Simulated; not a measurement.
# SnO₂: a line through an energy map, part 2 of 2

One line of a two-coordinate grid on SnO₂ (P4_2/mnm, No. 136; 6 atoms in the cell): strain +e along z and -e/2 along x and y is varied, at amplitude of mode 4 (110 cm⁻¹) = 0.168 Å.

DFT PBE, scalar-relativistic, plane waves, PAW.

**7. Point (0.168 Å, 0.00 %)**

Contents of input.yaml:

```yaml
crystal:
  lattice:
    - [4.8277932898, 0.0, 0.0]
    - [0.0, 4.8278069739, 0.0]
    - [0.0, 0.0, 3.2379014683]
  atoms:
    - { symbol: Sn, position: [0.5, 0.5, 0.5] }
    - { symbol: Sn, position: [0.0, 0.0, 0.0] }
    - { symbol: O, position: [0.331180208, 0.2820256502, 0.0] }
    - { symbol: O, position: [0.831180208, 0.2179743498, 0.5] }
    - { symbol: O, position: [0.168819792, 0.7820256502, 0.5] }
    - { symbol: O, position: [0.668819792, 0.7179743498, 0.0] }
basis:
  ecutwfc: 520.0
kpoints:
  mp_grid: { grid: [6, 6, 8] }
hamiltonian:
  xc: pbe
  pseudopotentials: { kind: paw, paw: { folder: soft_1 } }
scf:
  occupations: { method: gaussian, width: 0.05 }
output:
  forces: true
  stress: true
  eigenvalues: true
```

Command:

```sh
$ dft run input.yaml --threads 2 --pin off --max-ram 4096MiB --backend cpu --events-out ev --progress --plain --runs-dir out
```

What it wrote (excerpt; [...] marks lines left out):

```text
[...]
SCF converged after 8 iterations
Free energy (F): -14318.116810 eV
[...]
E sigma→0 (E₀):  -14318.116810 eV
Fermi energy:    9.076096 eV
[...]
--- Forces (eV/Å), atoms counted from 1 ---
  atom   1  Sn     0.00000000     0.00000000     0.00000000
  atom   2  Sn     0.00000000     0.00000000     0.00000000
  atom   3  O     -0.06311873     0.15715990     0.00000000
  atom   4  O     -0.06311873    -0.15715990     0.00000000
  atom   5  O      0.06311873     0.15715990     0.00000000
  atom   6  O      0.06311873    -0.15715990     0.00000000
[...]
--- Stress (GPa, compression-positive) ---
       -0.124460       0.000000       0.000000
        0.000000      -1.946759       0.000000
        0.000000       0.000000      -1.126955
  P = ⅓ Tr σ = -1.0661 GPa (-10.661 kbar)
--- Band table (eV; the first three rows and the last of 80) ---
[...]
```

Run time: 17 s. Hardware: 2 threads of Arm Neoverse N1, shared host; peak memory 0.46 GiB.

Energy on the map's scale: 0.046 eV.

**8. Grid point (0.168 Å, 2.33 %)**

Changes to input.yaml since step 7:

```diff
@@ -2,5 +2,5 @@
   lattice:
-    - [4.8277932898, 0.0, 0.0]
-    - [0.0, 4.8278069739, 0.0]
-    - [0.0, 0.0, 3.2379014683]
+    - [4.771549498, 0.0, 0.0]
+    - [0.0, 4.7715630227, 0.0]
+    - [0.0, 0.0, 3.3133445725]
   atoms:
```

Command:

```sh
$ dft run input.yaml --threads 2 --pin off --max-ram 4096MiB --backend cpu --events-out ev --progress --plain --runs-dir out
```

What it wrote (excerpt; [...] marks lines left out):

```text
[...]
SCF converged after 8 iterations
Free energy (F): -14318.079643 eV
[...]
E sigma→0 (E₀):  -14318.079643 eV
Fermi energy:    9.039802 eV
[...]
--- Forces (eV/Å), atoms counted from 1 ---
  atom   1  Sn     0.00000000     0.00000000     0.00000000
  atom   2  Sn    -0.00000000     0.00000000     0.00000000
  atom   3  O     -0.02754387     0.19950604     0.00000000
  atom   4  O     -0.02754387    -0.19950604     0.00000000
  atom   5  O      0.02754387     0.19950604     0.00000000
  atom   6  O      0.02754387    -0.19950604     0.00000000
[...]
--- Stress (GPa, compression-positive) ---
        0.927991       0.000000       0.000000
        0.000000      -0.538121       0.000000
        0.000000       0.000000      -6.476226
  P = ⅓ Tr σ = -2.0288 GPa (-20.288 kbar)
--- Band table (eV; the first three rows and the last of 80) ---
[...]
```

It took 16 s on 2 threads of Arm Neoverse N1, shared host; peak memory 0.46 GiB.

On the map this point reads 0.083 eV.

**9. The run at (0.168 Å, 4.67 %)**

Changes to input.yaml since step 8:

```diff
@@ -2,5 +2,5 @@
   lattice:
-    - [4.771549498, 0.0, 0.0]
-    - [0.0, 4.7715630227, 0.0]
-    - [0.0, 0.0, 3.3133445725]
+    - [4.7150643165, 0.0, 0.0]
+    - [0.0, 4.7150776811, 0.0]
+    - [0.0, 0.0, 3.3891114669]
   atoms:
```

Command:

```sh
$ dft run input.yaml --threads 2 --pin off --max-ram 4096MiB --backend cpu --events-out ev --progress --plain --runs-dir out
```

What it wrote (excerpt; [...] marks lines left out):

```text
Warning: RAYON_NUM_THREADS=2 ignored (pool sized by the plan → 2); use --threads N
[...]
[... 4 set-up lines as earlier in the session ...]
[...]
Crystal: 6 atoms, lattice volume = 75.346 Å³
Basis set: ecut = 520 eV, 2045 PW (Γ), exchange–correlation on 72×72×54 points (8 copies of the dense FFT grid, shifted against one another)
Bands: 32, of which v1, the nominal top of the filled ones, is band 26 counted from 1 (25 counted from 0)
[... 2 set-up lines as earlier in the session ...]
k-points: 80 of 288
[...]
SCF iter   1: F=—  HF=-14318.641344 eV  |F-HF|=—  |Δ(HF+E_count)|=         —  Δρ=7.33e-2  dr2=3.14e0  ethr=3.10e-3  ⟨swp⟩=6.1  Hψ=12395  notcnv=0  defer=2
[...]
SCF iter   8: F=-14317.976218 eV  HF=-14317.976218 eV  |F-HF|=3.28e-9  |Δ(HF+E_count)|=   7.14e-8  Δρ=1.99e-6  dr2=2.99e-9  ethr=1.92e-10  ⟨swp⟩=5.8  Hψ=9917  notcnv=0
[...]
SCF converged after 8 iterations
Free energy (F): -14317.976218 eV
[...]
E sigma→0 (E₀):  -14317.976218 eV
Fermi energy:    9.021320 eV
[...]
--- Forces (eV/Å), atoms counted from 1 ---
  atom   1  Sn     0.00000000     0.00000000     0.00000000
  atom   2  Sn     0.00000000     0.00000000     0.00000000
  atom   3  O      0.01419972     0.24745136     0.00000000
  atom   4  O      0.01419972    -0.24745136     0.00000000
  atom   5  O     -0.01419972     0.24745136     0.00000000
  atom   6  O     -0.01419972    -0.24745136     0.00000000
[...]
--- Stress (GPa, compression-positive) ---
        2.247220       0.000000       0.000000
        0.000000       1.153857       0.000000
        0.000000       0.000000     -10.877591
  P = ⅓ Tr σ = -2.4922 GPa (-24.922 kbar)
--- Band table (eV; the first three rows and the last of 80) ---
[...]
```

Run time: 18 s. Hardware: 2 threads of Arm Neoverse N1, shared host; peak memory 0.46 GiB.

That is 0.187 eV from the zero.

**10. The run at (0.168 Å, 7.00 %)**

Changes to input.yaml since step 9:

```diff
@@ -2,5 +2,5 @@
   lattice:
-    - [4.7150643165, 0.0, 0.0]
-    - [0.0, 4.7150776811, 0.0]
-    - [0.0, 0.0, 3.3891114669]
+    - [4.6588205247, 0.0, 0.0]
+    - [0.0, 4.6588337298, 0.0]
+    - [0.0, 0.0, 3.4645545711]
   atoms:
```

Command:

```sh
$ dft run input.yaml --threads 2 --pin off --max-ram 4096MiB --backend cpu --events-out ev --progress --plain --runs-dir out
```

What it wrote (excerpt; [...] marks lines left out):

```text
[...]
SCF converged after 8 iterations
Free energy (F): -14317.815934 eV
[...]
E sigma→0 (E₀):  -14317.815934 eV
Fermi energy:    9.022410 eV
[...]
--- Forces (eV/Å), atoms counted from 1 ---
  atom   1  Sn     0.00000000     0.00000000    -0.00000000
  atom   2  Sn     0.00000000     0.00000000     0.00000000
  atom   3  O      0.06710983     0.30627301     0.00000000
  atom   4  O      0.06710983    -0.30627301    -0.00000000
  atom   5  O     -0.06710983     0.30627301     0.00000000
  atom   6  O     -0.06710983    -0.30627301     0.00000000
[...]
--- Stress (GPa, compression-positive) ---
        3.858784       0.000000       0.000000
        0.000000       3.127482       0.000000
        0.000000       0.000000     -14.378082
  P = ⅓ Tr σ = -2.4639 GPa (-24.639 kbar)
--- Band table (eV; the first three rows and the last of 80) ---
[...]
```

It took 18 s on 2 threads of Arm Neoverse N1, shared host; peak memory 0.46 GiB.

That is 0.347 eV from the zero.

**11. Variant: occupations.method methfessel_paxton, occupations.width 0.15, ecutwfc left out**

Changes to input.yaml since step 10:

```diff
@@ -12,4 +12,2 @@
     - { symbol: O, position: [0.668819792, 0.7179743498, 0.0] }
-basis:
-  ecutwfc: 520.0
 kpoints:
@@ -20,6 +18,6 @@
 scf:
-  occupations: { method: gaussian, width: 0.05 }
+  occupations: { method: methfessel_paxton, width: 0.15 }
 output:
   forces: true
+  eigenvalues: true
   stress: true
-  eigenvalues: true
```

Command:

```sh
$ dft run input.yaml --threads 2 --pin off --max-ram 4096MiB --backend cpu --events-out ev --progress --plain --runs-dir out
```

What it wrote (excerpt; [...] marks lines left out):

```text
Warning: RAYON_NUM_THREADS=2 ignored (pool sized by the plan → 2); use --threads N
[...]
[... 4 set-up lines as earlier in the session ...]
[...]
Crystal: 6 atoms, lattice volume = 75.197 Å³
Basis set: ecut = 420 eV, 1467 PW (Γ), exchange–correlation on 64×64×48 points (8 copies of the dense FFT grid, shifted against one another)
Bands: 32, of which v1, the nominal top of the filled ones, is band 26 counted from 1 (25 counted from 0)
[... 2 set-up lines as earlier in the session ...]
k-points: 80 of 288
[...]
SCF iter   1: F=—  HF=-14318.478407 eV  |F-HF|=—  |Δ(HF+E_count)|=         —  Δρ=7.32e-2  dr2=3.15e0  ethr=3.10e-3  ⟨swp⟩=5.6  Hψ=11798  notcnv=0
[...]
Free energy (F): -14317.804148 eV
[...]
E sigma→0 (E₀):  -14317.804150 eV
Entropy (-TS):   0.000007 eV (0.001 meV/atom)
Fermi energy:    9.041456 eV
Step filling:    the computed levels leave a gap of 0.7858 eV = 5.2 smearing widths at the electron count; against every level under it full and every level over it empty, smearing changes F+E_penalty+E_count by +4.92e-4 meV and its σ→0 estimate by -1.38e-3 meV
[...]
--- Forces (eV/Å), atoms counted from 1 ---
  atom   1  Sn     0.00000000     0.00000000    -0.00000000
  atom   2  Sn     0.00000000     0.00000000     0.00000000
  atom   3  O      0.06761485     0.30694191     0.00000000
  atom   4  O      0.06761485    -0.30694191    -0.00000000
  atom   5  O     -0.06761485     0.30694191     0.00000000
  atom   6  O     -0.06761485    -0.30694191     0.00000000
[...]
--- Stress (GPa, compression-positive) ---
        3.849632       0.000000       0.000000
        0.000000       3.116580       0.000000
        0.000000       0.000000     -14.396272
  P = ⅓ Tr σ = -2.4767 GPa (-24.767 kbar)
--- Band table (eV; the first three rows and the last of 80) ---
[...]
```

Run time: 11 s. Hardware: 2 threads of Arm Neoverse N1, shared host; peak memory 0.41 GiB.

| run | ending | energy change | pressure (GPa) | gap (eV) | force (eV/Å) | cycles | time |
| --- | --- | --- | --- | --- | --- | --- | --- |
| step 10 | converged | 0 | -2.5 | 0.79 | 0.31 | 8 | 18 s |
| variant | converged | +2.0 meV/atom (σ→0) | -2.5 | 0.79 | 0.31 | 7 | 11 s |

Changing the smearing and cutoff moves the energy by +2.0 meV/atom (σ→0 values). Cost: 7 SCF cycles against 8, 11 s against 18 s.

**12. Results**

This closing draws on all 2 parts.

| strain +e along z and -e/2 along x and y (%) | step | energy (eV) | slope (eV per %) | pressure (GPa) | band gap on the k-mesh (eV) | largest force on an atom (eV/Å) |
| --- | --- | --- | --- | --- | --- | --- |
| −7.00 | 3 | 0.444 | −0.12 | 5.0 | 1.27 | 0.184 |
| −4.67 | 4 | 0.213 | −0.08 | 2.4 | 1.15 | 0.152 |
| −2.33 | 5 | 0.085 | −0.03 | 0.4 | 1.02 | 0.151 |
| 0.00 | 7 | 0.046 | 0.00 | −1.1 | 0.92 | 0.169 |
| 2.33 | 8 | 0.083 | 0.03 | −2.0 | 0.84 | 0.201 |
| 4.67 | 9 | 0.187 | 0.06 | −2.5 | 0.80 | 0.248 |
| 7.00 | 10 | 0.347 | 0.08 | −2.5 | 0.79 | 0.314 |

Energies count from the relaxed high-symmetry cell. Slopes come from the forces (and the stress, where the cell changes), not from differences of energies.

| run | outcome |
| --- | --- |
| step 6, run with ecutwfc 51.4 Ry, n_extra_bands 2, spin_polarized true (against step 5) | -0.5 meV/atom |
| step 11, run with occupations.method methfessel_paxton, occupations.width 0.15, ecutwfc left out (against step 10) | +2.0 meV/atom |

What this shows: The lowest point computed on the line is at 0.00 %, 0.046 eV from the zero. A fit to energies and slopes at the lowest point and its two neighbours puts the minimum at −0.035 %, with a curvature of about 0.014 eV per %². The highest point computed, at −7.00 %, lies 0.398 eV above the lowest. This is one cut through a surface in two coordinates; the map's lowest point lies off it.

These are semilocal Kohn-Sham gaps, which aren't the measured quantity. Such gaps usually fall short of the measured ones. Spin-orbit coupling is left out, though the cell holds Sn; it can move the gap.
